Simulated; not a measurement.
**CuH₄ (doublet): one geometry, many settings at a displaced geometry (v1)**

Aim: run CuH₄ (doublet) at one geometry under a spread of methods and options, and see what each costs and gives.

The runs use an electronic-structure code, Gaussian basis; the settings change from run to run.

25 further runs of the same task are left out: 5 for a known fault of the program, 11 that didn't finish, 9 set aside as unsound or not needed.

**1. What is computed**

The geometry is a PBE0/def2-TZVP stationary point (not a proven minimum) with its atoms shifted at random (size 0.040 Å).

5 atoms, charge 0, spin multiplicity 2.

Atoms are counted from 1 here; the program's logs count them from 0.

Bond lengths: Cu1–H2 1.556 Å, Cu1–H3 1.509 Å, Cu1–H4 1.590 Å, Cu1–H5 1.648 Å. Angles: H2–Cu1–H3 34.3°, H2–Cu1–H4 145.6°, H2–Cu1–H5 176.5°, H3–Cu1–H4 179.8°, H3–Cu1–H5 145.9°, H4–Cu1–H5 34.0°.

**2. HF/def2-mTZVP**

Contents of in.yaml:

```yaml
crystal:
  periodic: [false, false, false]
  atoms:
    - {symbol: Cu, position_ang: [0.001602, -0.000058, 0.002451]}
    - {symbol: H, position_ang: [0.000768, 0.465351, 1.487699]}
    - {symbol: H, position_ang: [0.048732, -0.438443, 1.445086]}
    - {symbol: H, position_ang: [-0.054044, 0.461847, -1.517914]}
    - {symbol: H, position_ang: [-0.096429, -0.485078, -1.569403]}
basis:
  gaussian: {orbitals: def2-mTZVP, point_charges: [{charge: 0.50, position_ang: [4.105, -0.703, -0.976]}]}
magnetization: {spin_polarized: true, initial_magnetization: 1}
hamiltonian: {xc: hf}
accuracy: high
output: {orbitals: {seedname: orbitals}}
```

Run with:

```console
$ dft run in.yaml --threads 1 --pin off --events-out ev --progress --plain --max-ram 2393MiB
```

Output:

```text
Functional definition: HF
  name "HF"
  cite "Fock, Z. Phys. 61, 126 (1930) doi:10.1007/BF01340294"
  parent pbe
  exchange = exact_x
  correlation = 0
937 factors; integrals over basis functions are off by at most 4.3e-9 eV
mean field evaluation 1: about -44651.9736 eV, gradient 3.9e1 eV
mean field evaluation 2: about -44652.0411 eV, gradient 3.9e1 eV
mean field evaluation 4: about -44655.6818 eV, gradient 3.2e0 eV
mean field evaluation 8: about -44655.7887 eV, gradient 2.7e-1 eV
mean field evaluation 16: about -44655.7897 eV, gradient 1.2e-6 eV
mean field evaluation 32: about -44642.4986 eV, gradient 4.7e1 eV
mean field evaluation 64: about -44655.7895 eV, gradient 6.3e-2 eV
mean field -44655.78967150 eV, -1641.0700016461 hartree, gradient 5.4e-8 eV, S^2 0.770935; 0 other end points of the search recorded, 0 dependent functions left out
reference -44655.78967150 eV, -1641.0700016461 hartree; 17, 16 occupied and 28, 29 virtual orbitals, 937 factors
Total energy: -44655.78967150 eV, -1641.0700016461 hartree
```

Run time: 1.1 s. Hardware: 1 thread of Arm Neoverse V2, shared host.

From the report: ⟨S²⟩ of the determinant 0.771 (pure doublet: 0.75).

**3. MP2 on ROHF/def2-SVP**

Contents of in.yaml:

```yaml
crystal:
  periodic: [false, false, false]
  atoms:
    - {symbol: Cu, position_ang: [0.001602, -0.000058, 0.002451]}
    - {symbol: H, position_ang: [0.000768, 0.465351, 1.487699]}
    - {symbol: H, position_ang: [0.048732, -0.438443, 1.445086]}
    - {symbol: H, position_ang: [-0.054044, 0.461847, -1.517914]}
    - {symbol: H, position_ang: [-0.096429, -0.485078, -1.569403]}
basis:
  gaussian: {orbitals: def2-SVP, fitting: {mean_field: def2-universal-jkfit}}
magnetization: {spin_polarized: false, initial_magnetization: 1}
correlation: {method: mp2, electrons: outside_noble_gas}
output: {forces: true}
```

The command is unchanged.

Output:

```text
Functional definition: HF
  name "HF"
  cite "Fock, Z. Phys. 61, 126 (1930) doi:10.1007/BF01340294"
  parent pbe
  exchange = exact_x
  correlation = 0
336 factors; integrals over basis functions are off by at most 3.1e-1 eV
mean field evaluation 1: about -44646.2928 eV, gradient 4.4e1 eV
mean field evaluation 2: about -44645.2173 eV, gradient 6.2e1 eV
mean field evaluation 4: about -44649.7899 eV, gradient 4.7e-1 eV
mean field -44649.79156915 eV, -1640.8495754504 hartree, gradient 2.5e-6 eV, S^2 0.750000; 0 other end points of the search recorded, 0 dependent functions left out
mean field evaluation 8: about -44646.2743 eV, gradient 3.1e1 eV
mean field evaluation 16: about -44643.8727 eV, gradient 6.1e0 eV
9 core orbitals not correlated: weight in the atoms' cores, before any rotation towards them, 1.000 or more for the frozen orbitals, at most 0.000 for the correlated occupied ones
reference -44649.79156915 eV, -1640.8495754504 hartree; 8, 7 occupied and 34, 35 virtual orbitals, 336 factors
second order -10.78513273 eV of doubles, -0.03670395 eV of singles
the calculation of the forces begins
Total energy: -44660.61340582 eV, -1641.2472706130 hartree
Atom 0 at     0.001602    -0.000058     0.002451 Å, force    -0.110002     0.037778    -1.133303 eV/Å
Atom 1 at     0.000768     0.465351     1.487699 Å, force     0.071964     0.397034    -0.155124 eV/Å
Atom 2 at     0.048732    -0.438443     1.445086 Å, force    -0.032551    -0.604438     0.456457 eV/Å
Atom 3 at    -0.054044     0.461847    -1.517914 Å, force    -0.064028    -0.039089     0.131891 eV/Å
Atom 4 at    -0.096429    -0.485078    -1.569403 Å, force     0.134617     0.208716     0.700079 eV/Å
Dipole moment:     0.011721    -0.001525     0.040383 e Å
```

It took 0.9 s on 1 thread of Arm Neoverse V2, shared host.

**4. HF/def2-mTZVP**

Changes to in.yaml since step 3:

```diff
@@ -9,5 +9,5 @@
 basis:
-  gaussian: {orbitals: def2-SVP, fitting: {mean_field: def2-universal-jkfit}}
-magnetization: {spin_polarized: false, initial_magnetization: 1}
-correlation: {method: mp2, electrons: outside_noble_gas}
-output: {forces: true}
+  gaussian: {orbitals: def2-mTZVP}
+magnetization: {spin_polarized: true, initial_magnetization: 1}
+hamiltonian: {xc: hf}
+output: {forces: true, orbitals: {seedname: orbitals}}
```

The command is unchanged.

Output:

```text
Functional definition: HF
  name "HF"
  cite "Fock, Z. Phys. 61, 126 (1930) doi:10.1007/BF01340294"
  parent pbe
  exchange = exact_x
  correlation = 0
515 factors; integrals over basis functions are off by at most 8.8e-4 eV
mean field evaluation 1: about -44651.4713 eV, gradient 3.9e1 eV
mean field evaluation 2: about -44652.0378 eV, gradient 3.9e1 eV
mean field evaluation 4: about -44655.7041 eV, gradient 3.3e0 eV
mean field evaluation 8: about -44655.8236 eV, gradient 2.8e-1 eV
mean field evaluation 16: about -44655.8249 eV, gradient 2.7e-5 eV
mean field evaluation 32: about -44644.0372 eV, gradient 5.0e1 eV
mean field evaluation 64: about -44649.1629 eV, gradient 1.5e0 eV
mean field -44655.82487940 eV, -1641.0712955126 hartree, gradient 2.7e-5 eV, S^2 0.771381; 0 other end points of the search recorded, 0 dependent functions left out
the calculation of the forces begins
reference -44655.82487940 eV, -1641.0712955126 hartree; 17, 16 occupied and 28, 29 virtual orbitals, 515 factors
Total energy: -44655.82487940 eV, -1641.0712955126 hartree
Atom 0 at     0.001602    -0.000058     0.002451 Å, force    -0.053357     0.027671    -1.461241 eV/Å
Atom 1 at     0.000768     0.465351     1.487699 Å, force     0.117751    -0.198266     0.695278 eV/Å
Atom 2 at     0.048732    -0.438443     1.445086 Å, force    -0.056095    -0.003004     1.402515 eV/Å
Atom 3 at    -0.054044     0.461847    -1.517914 Å, force    -0.124898    -0.421279    -0.645097 eV/Å
Atom 4 at    -0.096429    -0.485078    -1.569403 Å, force     0.116598     0.594878     0.008544 eV/Å
Dipole moment:     0.014886    -0.002834     0.081092 e Å
```

It took 0.75 s on 1 thread of Arm Neoverse V2, shared host.

From the report: ⟨S²⟩ of the determinant 0.771 (pure doublet: 0.75).

**5. HF/def2-SVP**

Changes to in.yaml since step 4:

```diff
@@ -9,5 +9,6 @@
 basis:
-  gaussian: {orbitals: def2-mTZVP}
+  gaussian: {orbitals: def2-SVP}
 magnetization: {spin_polarized: true, initial_magnetization: 1}
 hamiltonian: {xc: hf}
+scf: {lower_state_search: light}
 output: {forces: true, orbitals: {seedname: orbitals}}
```

The command is unchanged.

Output:

```text
Functional definition: HF
  name "HF"
  cite "Fock, Z. Phys. 61, 126 (1930) doi:10.1007/BF01340294"
  parent pbe
  exchange = exact_x
  correlation = 0
555 factors; integrals over basis functions are off by at most 9.9e-4 eV
mean field evaluation 1: about -44646.0899 eV, gradient 3.1e1 eV
mean field evaluation 2: about -44646.2747 eV, gradient 3.1e1 eV
mean field evaluation 4: about -44649.7966 eV, gradient 2.3e0 eV
mean field evaluation 8: about -44649.8903 eV, gradient 1.4e-1 eV
mean field evaluation 16: about -44640.1797 eV, gradient 4.4e1 eV
mean field evaluation 32: about -44644.2499 eV, gradient 3.0e0 eV
mean field -44649.89087531 eV, -1640.8532248845 hartree, gradient 1.8e-5 eV, S^2 0.774955; 0 other end points of the search recorded, 0 dependent functions left out
the calculation of the forces begins
reference -44649.89087531 eV, -1640.8532248845 hartree; 17, 16 occupied and 34, 35 virtual orbitals, 555 factors
Total energy: -44649.89087531 eV, -1640.8532248845 hartree
Atom 0 at     0.001602    -0.000058     0.002451 Å, force    -0.061641     0.030353    -1.355003 eV/Å
Atom 1 at     0.000768     0.465351     1.487699 Å, force     0.112116    -0.141289     0.477977 eV/Å
Atom 2 at     0.048732    -0.438443     1.445086 Å, force    -0.058184    -0.064531     1.178017 eV/Å
Atom 3 at    -0.054044     0.461847    -1.517914 Å, force    -0.113197    -0.309496    -0.471742 eV/Å
Atom 4 at    -0.096429    -0.485078    -1.569403 Å, force     0.120907     0.484963     0.170751 eV/Å
Dipole moment:     0.015068    -0.002973     0.088581 e Å
```

It took 0.87 s on 1 thread of Arm Neoverse V2, shared host.

From the report: ⟨S²⟩ of the determinant 0.775 (pure doublet: 0.75).

**6. CASSCF(1,2)/STO-3G**

Changes to in.yaml since step 5:

```diff
@@ -9,6 +9,5 @@
 basis:
-  gaussian: {orbitals: def2-SVP}
-magnetization: {spin_polarized: true, initial_magnetization: 1}
-hamiltonian: {xc: hf}
-scf: {lower_state_search: light}
-output: {forces: true, orbitals: {seedname: orbitals}}
+  gaussian: {orbitals: STO-3G}
+magnetization: {spin_polarized: false, initial_magnetization: 1}
+hamiltonian: {pseudopotentials: {relativity: none}}
+correlation: {active_space: {window: {electrons: 1, orbitals: 2}, states: [{multiplicity: 2, weights: [0.5, 1]}]}}
```

The command is unchanged.

Output:

```text
Functional definition: HF
  name "HF"
  cite "Fock, Z. Phys. 61, 126 (1930) doi:10.1007/BF01340294"
  parent pbe
  exchange = exact_x
  correlation = 0
279 factors; integrals over basis functions are off by at most 4.2e-8 eV
mean field evaluation 1: about -43990.1559 eV, gradient 2.0e2 eV
mean field evaluation 2: about -43991.6318 eV, gradient 2.0e2 eV
mean field evaluation 4: about -44023.6981 eV, gradient 1.9e2 eV
mean field evaluation 8: about -44082.4692 eV, gradient 7.5e1 eV
mean field evaluation 16: about -44146.6346 eV, gradient 4.4e0 eV
mean field evaluation 32: about -44146.9183 eV, gradient 7.8e-1 eV
mean field evaluation 64: about -44146.9122 eV, gradient 1.1e-1 eV
mean field evaluation 96: about -44137.5972 eV, gradient 1.0e1 eV
mean field evaluation 128: about -44117.7205 eV, gradient 6.7e1 eV
mean field -44146.93159593 eV, -1622.3698122854 hartree, gradient 1.9e-6 eV, S^2 0.750000; 5 other end points of the search recorded, 0 dependent functions left out
reference -44146.93159593 eV, -1622.3698122854 hartree; 17, 16 occupied and 5, 6 virtual orbitals, 279 factors
state -44146.76385265 eV, -1622.3636478336 hartree
state -44143.15980688 eV, -1622.2312015944 hartree
an earlier search ended where averaged states of different weights were degenerate, so these states were given the mean of their weights and the orbitals were optimised with it; in the result, neighbours among these states lie up to 3.6e0 eV apart
Total energy: -44144.96182977 eV, -1622.2974247140 hartree
```

It took 1.4 s on 1 thread of Arm Neoverse V2, shared host.

From the report: 2 determinants; active occupations (of the averaged states) 0.50, 0.50.

**7. All runs side by side**

```csv
level,correlated,functions,energy (eV),time
HF/def2-mTZVP (beside a point charge),,45,-44655.7897,1.1 s
MP2 on ROHF/def2-SVP,outside noble gas,51,-44660.6134,0.9 s
HF/def2-mTZVP,,45,-44655.8249,0.75 s
HF/def2-SVP,,51,-44649.8909,0.87 s
"CASSCF(1,2)/STO-3G (mean of several states)",,22,-44144.9618,1.4 s
```

**8. Outcome**

| quantity | value |
| --- | --- |
| runs | 5 |
| quickest | HF/def2-mTZVP, 0.75 s |
| slowest | CASSCF(1,2)/STO-3G (mean of several states), 1.4 s |

In words: Total energies in different bases, with other cores or another treatment of relativity can't be set against each other. The times lie within a factor of two.
